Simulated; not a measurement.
# Ge: trial inputs, part 2 of 2

Aim: change settings of a sound input for Ge at random, sound and unsound, see how each run ends, and step back from each failure until it runs.

DFT PBE, scalar-relativistic, plane waves, PAW for the reference; the trials change it, as their inputs show. Earlier steps stand in the parts before.

These settings were drawn at random to show what each does; none of the numbers is a converged property of the crystal.

The input of step 2, to which the differences refer:

```yaml
crystal:
  lattice:
    - [1.488052925, -2.59468961, 0.0]
    - [1.488052925, 2.59468961, 0.0]
    - [0.0, 0.0, 4.72759579]
  atoms:
    - { symbol: Ge, position: [0.66655337, 0.33344663, 0.25] }
    - { symbol: Ge, position: [0.33344663, 0.66655337, 0.75] }
basis:
  ecutwfc: 420
kpoints:
  mp_grid: { grid: [6, 6, 4] }
hamiltonian:
  xc: pbe
scf:
  occupations: { method: gaussian, width: 0.1 }
output:
  forces: true
  stress: true
  eigenvalues: true
```

## (7) Trial 5

Changes to input.yaml since step 2:

```diff
@@ -7,3 +7,3 @@
     - { symbol: Ge, position: [0.66655337, 0.33344663, 0.25] }
-    - { symbol: Ge, position: [0.33344663, 0.66655337, 0.75] }
+    - { symbol: Ge, position: [0.33344663, 0.66655337, 0.75], spin: 4.0 }
 basis:
@@ -16,2 +16,3 @@
   occupations: { method: gaussian, width: 0.1 }
+  lower_state_search: "off"
 output:
@@ -20 +21,5 @@
   eigenvalues: true
+  populations: true
+magnetization:
+  spin_polarized: true
+  magnetic_field: 300
```

Launch:

```
dft run input.yaml --threads 1 --pin off --max-ram 1331MiB --backend cpu --events-out ev --progress --plain --runs-dir out
```

Log, cut to the lines that bear on the results:

```text
Warning: RAYON_NUM_THREADS=1 ignored (pool sized by the plan → 1); use --threads N
[...]
Pseudopotentials: kind: paw
Pseudopotential: Ge, paw, valence charge 14, recommended cutoff 420 eV (normal), Ge.paw
Functional definition: PBE
[...]
Crystal: 2 atoms, lattice volume = 36.507 Å³
Basis set: ecut = 420 eV, 695 PW (Γ), exchange–correlation on 40×40×64 points (8 copies of the dense FFT grid, shifted against one another)
Bands: 20, of which v1, the nominal top of the filled ones, is band 14 counted from 1 (13 counted from 0)
Symmetry: 4 space group operations
Space group: Amm2 (ITA 38), of the structure as read, at distance tolerance 3.3e-5 Å
Magnetic group: BNS 38.187 (UNI 285), of the structure as read, at distance tolerance 3.3e-5 Å
k-points: 39 of 144 (time reversal used)
[...]
Starting moments: Σ|m| = 4 μB on 1 of 2 sites
[...]
Absolute magnetization: 0.0230 μB (∫|ρ↑−ρ↓|, with the PAW one-centre terms)
Spin contamination: 0.0000 ħ² per cell (⟨S²⟩ above its minimum at these occupations)
Per-site moments (μB) at R_I (Å): [(0.0070771223522492896, 1.2063014632498985), (0.007077044679213711, 1.2063014632498985)]
Free energy (F): -8589.242815 eV
[...]
E sigma→0 (E₀):  -8589.240512 eV
Entropy (-TS):   -0.004606 eV (-2.303 meV/atom)
Fermi energy:    11.828308 eV
[...]
--- Forces (eV/Å), atoms counted from 1 ---
  atom   1  Ge     0.00000000    -0.00121015     0.00000000
  atom   2  Ge     0.00000000     0.00121023     0.00000000
[...]
--- Stress (GPa, compression-positive) ---
        1.402310       0.000000       0.000000
        0.000000       0.936567       0.000000
        0.000000       0.000000       7.277730
  P = ⅓ Tr σ = 3.2055 GPa (32.055 kbar)
--- Band table (eV; the first three rows and the last of 78) ---
[... band rows left out ...]
[...]
--- Löwdin populations: 2 sites ---
  site symbol       q [e]    m [muB]
     0     Ge     13.9644     0.0111
     1     Ge     13.9644     0.0111
  spilling = 0.002543 (of n_electrons = 28.000000)
```

It took 36 s on 1 thread of an Arm CPU, shared host; peak memory 0.31 GiB.

The run converges in 18 SCF iterations on 39 irreducible k-points: pressure 3.21 GPa, no gap on the mesh, cell moment 0.02 μB. It warns that the starting moments were lost.

## (8) Trial 6

Changes to input.yaml since step 2:

```diff
@@ -14,4 +14,6 @@
   xc: pbe
+  dispersion: rvv10
 scf:
   occupations: { method: gaussian, width: 0.1 }
+  max_iter: 94
 output:
@@ -20 +22,2 @@
   eigenvalues: true
+  dos: { method: smearing }
```

Launch:

```
dft run input.yaml --threads 1 --pin off --max-ram 1331MiB --backend cpu --events-out ev --progress --plain --runs-dir out
```

Log:

```text
Error: inconsistent input (hamiltonian.dispersion, hamiltonian.xc): `dispersion: rvv10` has no transferable b for PBE exchange — Sabatini et al. (2013) fitted b=6.3 to rPW86, and the PBE refits of Peng & Perdew (2017) are task-dependent (b=6.6 S22 / b=10.0 layered). Use `xc: {exchange: rpw86, correlation: pbe}` for the original rVV10 or `xc: r2scan` for the r²SCAN+rVV10 pairing
```

Wall time 0.02 s (1 thread, shared host); peak memory 0.05 GiB.

The program refuses the input.

## (9) Trial 6, with the dispersion correction set back

Changes to input.yaml since step 8:

```diff
@@ -14,3 +14,2 @@
   xc: pbe
-  dispersion: rvv10
 scf:
```

Launch:

```
dft run input.yaml --threads 1 --pin off --max-ram 1331MiB --backend cpu --events-out ev --progress --plain --runs-dir out
```

Log, cut to the lines that bear on the results:

```text
Warning: RAYON_NUM_THREADS=1 ignored (pool sized by the plan → 1); use --threads N
[...]
Pseudopotentials: kind: paw
Pseudopotential: Ge, paw, valence charge 14, recommended cutoff 420 eV (normal), Ge.paw
Functional definition: PBE
[...]
Crystal: 2 atoms, lattice volume = 36.507 Å³
Basis set: ecut = 420 eV, 695 PW (Γ), exchange–correlation on 40×40×64 points (8 copies of the dense FFT grid, shifted against one another)
Bands: 18, of which v1, the nominal top of the filled ones, is band 14 counted from 1 (13 counted from 0)
Symmetry: 8 space group operations
Space group: Cmcm (ITA 63), of the structure as read, at distance tolerance 3.3e-5 Å
k-points: 39 of 144
[...]
SCF iter   1: F=—  HF=-8589.243000 eV  |F-HF|=—  |Δ(HF+E_count)|=         —  Δρ=2.63e-3  dr2=1.88e-3  ethr=1.77e-3  ⟨swp⟩=4.9  Hψ=2830  notcnv=0
[...]
SCF iter   6: F=-8589.242613 eV  HF=-8589.242613 eV  |F-HF|=2.24e-9  |Δ(HF+E_count)|=   6.47e-8  Δρ=3.05e-6  dr2=1.29e-9  ethr=1.14e-10  ⟨swp⟩=2.6  Hψ=2342  notcnv=0
[...]
SCF converged after 6 iterations
Free energy (F): -8589.242613 eV
[...]
E sigma→0 (E₀):  -8589.240194 eV
Entropy (-TS):   -0.004837 eV (-2.418 meV/atom)
Fermi energy:    11.828624 eV
[...]
--- Forces (eV/Å), atoms counted from 1 ---
  atom   1  Ge     0.00000000    -0.00142742     0.00000000
  atom   2  Ge     0.00000000     0.00142742     0.00000000
[...]
--- Stress (GPa, compression-positive) ---
        1.402897       0.000000       0.000000
        0.000000       0.930743       0.000000
        0.000000       0.000000       7.274414
  P = ⅓ Tr σ = 3.2027 GPa (32.027 kbar)
--- Band table (eV; the first three rows and the last of 39) ---
  k-point 0: bands = ["-13.1482", "-13.1446", "-13.1409", "-13.1361", "-13.1350", "-13.1322", "-13.1180", "-13.1169", "-13.0436", "-13.0427", "-1.8420", "4.0492", "5.9983", "18.1340", "18.2495", "20.2113", "20.3286", "21.6485"]
[...]
```

Run time: 3.7 s. Hardware: 1 thread of an Arm CPU, shared host; peak memory 0.27 GiB.

The run converges in 6 SCF iterations on 39 irreducible k-points: the reference's energy to 0.01 meV per atom, pressure 3.20 GPa, no gap on the mesh.

## (10) Trial 7

Changes to input.yaml since step 2:

```diff
@@ -8,2 +8,3 @@
     - { symbol: Ge, position: [0.33344663, 0.66655337, 0.75] }
+total_charge: 31
 basis:
@@ -11,7 +12,9 @@
 kpoints:
-  mp_grid: { grid: [6, 6, 4] }
+  mp_grid: { grid: [4, 4, 2], shift: [0.92, 0.41, 0.24] }
 hamiltonian:
-  xc: pbe
+  xc: pw92
 scf:
   occupations: { method: gaussian, width: 0.1 }
+  convergence: { dr2_threshold: "1e-12 eV" }
+  max_iter: 62
 output:
```

Launch:

```
dft run input.yaml --threads 1 --pin off --max-ram 1331MiB --backend cpu --events-out ev --progress --plain --runs-dir out
```

Log:

```text
Error: inconsistent input (total_charge): 31 leaves -3.000 electrons of the 28 valence electrons — a charged cell must keep at least one electron
```

Run time: 0.29 s. Hardware: 1 thread, shared host; peak memory 0.07 GiB.

The program refuses the input.

## (11) Trial 7, with the charge set back

Changes to input.yaml since step 10:

```diff
@@ -8,3 +8,2 @@
     - { symbol: Ge, position: [0.33344663, 0.66655337, 0.75] }
-total_charge: 31
 basis:
```

Launch:

```
dft run input.yaml --threads 1 --pin off --max-ram 1331MiB --backend cpu --events-out ev --progress --plain --runs-dir out
```

Log, cut to the lines that bear on the results:

```text
Warning: crystal.symmetry: narrowed to the stabiliser of the k-point mesh — unitary ops 8 → 2; excluded 6 operations that carry the 4×4×2 mesh (shift [0.92, 0.41, 0.24]) neither onto itself nor onto its reverse (the run samples exactly the mesh kpoints.mp_grid names, as under [...]
Warning: RAYON_NUM_THREADS=1 ignored (pool sized by the plan → 1); use --threads N
[...]
Pseudopotentials: kind: paw
Pseudopotential: Ge, paw, valence charge 14, recommended cutoff 420 eV (normal), Ge.paw
Functional definition: SPW92
[...]
Crystal: 2 atoms, lattice volume = 36.507 Å³
Basis set: ecut = 420 eV, 695 PW (Γ)
Bands: 18, of which v1, the nominal top of the filled ones, is band 14 counted from 1 (13 counted from 0)
Symmetry: 2 space group operations
k-points: 32
[...]
SCF iter   1: F=—  HF=-8430.810969 eV  |F-HF|=—  |Δ(HF+E_count)|=         —  Δρ=5.79e-3  dr2=7.13e-3  ethr=1.77e-3  ⟨swp⟩=5.0  Hψ=2337  notcnv=0
[...]
SCF iter   9: F=-8430.807129 eV  HF=-8430.807129 eV  |F-HF|=3.64e-12  |Δ(HF+E_count)|=  7.28e-12  Δρ=2.72e-8  dr2=1.39e-13  ethr=1.00e-12  ⟨swp⟩=5.2  Hψ=2186  notcnv=0
[...]
SCF converged after 9 iterations
Free energy (F): -8430.807129 eV
[...]
E sigma→0 (E₀):  -8430.802775 eV
Entropy (-TS):   -0.008707 eV (-4.354 meV/atom)
Fermi energy:    11.125175 eV
[...]
--- Forces (eV/Å), atoms counted from 1 ---
  atom   1  Ge    -0.09063358    -0.06852777    -0.07176205
  atom   2  Ge     0.09063358     0.06852777     0.07176205
[...]
--- Stress (GPa, compression-positive) ---
       -3.664613      -5.167061      -2.499350
       -5.167061       0.083178      -4.060066
       -2.499350      -4.060066       0.919336
  P = ⅓ Tr σ = -0.8874 GPa (-8.874 kbar)
--- Band table (eV; the first three rows and the last of 32) ---
  k-point 0: bands = ["-13.5488", "-13.5305", "-13.5198", "-13.5168", "-13.4878", "-13.4674", "-13.4622", "-13.4578", "-13.4405", "-13.4173", "-0.1491", "4.6380", "8.4362", "10.1695", "12.7389", "14.7030", "17.2358", "17.8762"]
[...]
```

Run time: 3.2 s. Hardware: 1 thread of an Arm CPU, shared host; peak memory 0.26 GiB.

The run converges in 9 SCF iterations on 32 irreducible k-points: pressure -0.89 GPa, largest force 0.134 eV/Å, no gap on the mesh. It warns that the mesh lowers the symmetry.

## (12) Results

This closing draws on all 2 parts.

| trial | keys drawn | first outcome | set back | last run, energy against the reference (per atom) | its CPU time |
| --- | --- | --- | --- | --- | --- |
| 1 | the wavefunction cutoff, the mixing | converged | none | 4.45 eV | 1.4 s |
| 2 | the wavefunction cutoff | converged | none | 6.32 meV | 2 s |
| 3 | the charge, the wavefunction cutoff, the mixing, the occupations, the grid and accuracy keys | converged | none | n/a | 1.4 s |
| 4 | the wavefunction cutoff, the solver | converged | none | -0.94 meV | 5.3 s |
| 5 | the spin settings | converged | none | n/a | 22 s |
| 6 | the dispersion correction, the task | refused | the dispersion correction | 0.00 meV | 2.8 s |
| 7 | the charge, the SCF limits, the k-points, the functional | refused | the charge | n/a | 2.4 s |

Of the 7 drawn inputs in this table 5 converged at once. Energies (at zero smearing) are compared only where functional, U, dispersion, potentials, charge, fields and number of atoms are the reference's. Settings here are deliberately varied, not converged.
